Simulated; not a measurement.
# Cu2Sb: response to uniaxial strain along c

How does Cu2Sb answer uniaxial strain along c between -1.5 and +1.5 %? At each strain the lengths of a and b and the atoms relax, the angles are held, within the symmetry that is left.

Method: DFT r2SCAN, scalar-relativistic, plane waves, PAW.

## (1) The structure to begin with

The structure is tetragonal, space group P4/nmm (No. 129). Conventional cell: a = 3.992 Å, b = 3.992 Å, c = 6.091 Å, α = 90.00°, β = 90.00°, γ = 90.00°. Around Cu (site symmetry -4m2) lie 8 Cu at 2.59 to 2.82 Å and 4 Sb at 2.71 Å. Cu (site symmetry 4mm) has 4 Cu at 2.59 Å and 5 Sb at 2.62 to 2.83 Å in its first shell of neighbours. Sb (site symmetry 4mm) has 9 Cu at 2.62 to 2.83 Å in its first shell of neighbours.

Structure file:

```cif
data_structure
_symmetry_space_group_name_H-M 'P 1'
_symmetry_Int_Tables_number 1
_cell_length_a 3.9920
_cell_length_b 3.9920
_cell_length_c 6.0910
_cell_angle_alpha 90.000
_cell_angle_beta 90.000
_cell_angle_gamma 90.000
_cell_volume 97.07
loop_
_atom_site_label
_atom_site_type_symbol
_atom_site_fract_x
_atom_site_fract_y
_atom_site_fract_z
_atom_site_occupancy
Cu1 Cu 0.00000 0.00000 0.00000 1
Cu2 Cu 0.50000 0.50000 0.00000 1
Cu3 Cu 0.00000 0.50000 0.27000 1
Cu4 Cu 0.50000 0.00000 0.73000 1
Sb1 Sb 0.00000 0.50000 0.70000 1
Sb2 Sb 0.50000 0.00000 0.30000 1
```

The structure comes from the Crystallography Open Database.

## (2) Probe: one point at the start

Input file input.yaml:

```yaml
crystal:
  lattice:
    - [3.992, 0.0, 0.0]
    - [0.0, 3.992, 0.0]
    - [0.0, 0.0, 6.091]
  atoms:
    - { symbol: Cu, position: [0.0, 0.0, 0.0] }
    - { symbol: Cu, position: [0.5, 0.5, 0.0] }
    - { symbol: Cu, position: [0.0, 0.5, 0.27] }
    - { symbol: Cu, position: [0.5, 0.0, 0.73] }
    - { symbol: Sb, position: [0.0, 0.5, 0.7] }
    - { symbol: Sb, position: [0.5, 0.0, 0.3] }
basis:
  ecutwfc: 500
kpoints:
  mp_grid: { grid: [4, 4, 4] }
hamiltonian:
  xc: r2scan
scf:
  occupations: { method: gaussian, width: 0.1 }
output:
  forces: true
  stress: true
  eigenvalues: true
```

Launch:

```console
$ dft run input.yaml --threads 1 --pin off --max-ram 2560MiB --backend cpu --events-out ev --progress --plain --runs-dir out
```

Output, cut to the lines that bear on the results:

```text
[...]
SCF converged after 10 iterations
Free energy (F): -39523.179863 eV
[...]
E sigma→0 (E₀):  -39523.176723 eV
Entropy (-TS):   -0.006281 eV (-1.047 meV/atom)
Fermi energy:    14.868177 eV
[...]
--- Forces (eV/Å), atoms counted from 1 ---
  atom   1  Cu    -0.00000000     0.00000000     0.00000000
  atom   2  Cu     0.00000000     0.00000000    -0.00000000
  atom   3  Cu     0.00000000     0.00000000    -0.16171355
  atom   4  Cu    -0.00000000     0.00000000     0.16171355
  atom   5  Sb    -0.00000000     0.00000000     0.34128932
  atom   6  Sb     0.00000000     0.00000000    -0.34128932
[...]
--- Stress (GPa, compression-positive) ---
       -1.007195       0.000000      -0.000000
        0.000000      -1.007195      -0.000000
       -0.000000      -0.000000      -0.417267
  P = ⅓ Tr σ = -0.8106 GPa (-8.106 kbar)
--- Band table (eV; the first three rows and the last of 18) ---
[...]
```

It took 18 s on 1 thread of Arm Neoverse V1, shared host; peak memory 0.58 GiB.

From the probe: pressure -0.8 GPa, largest force 0.34 eV/Å, gap on this mesh none (metal). The gap decides the next run's mesh: 10×10×6 points.

[end of part 1 of 4]
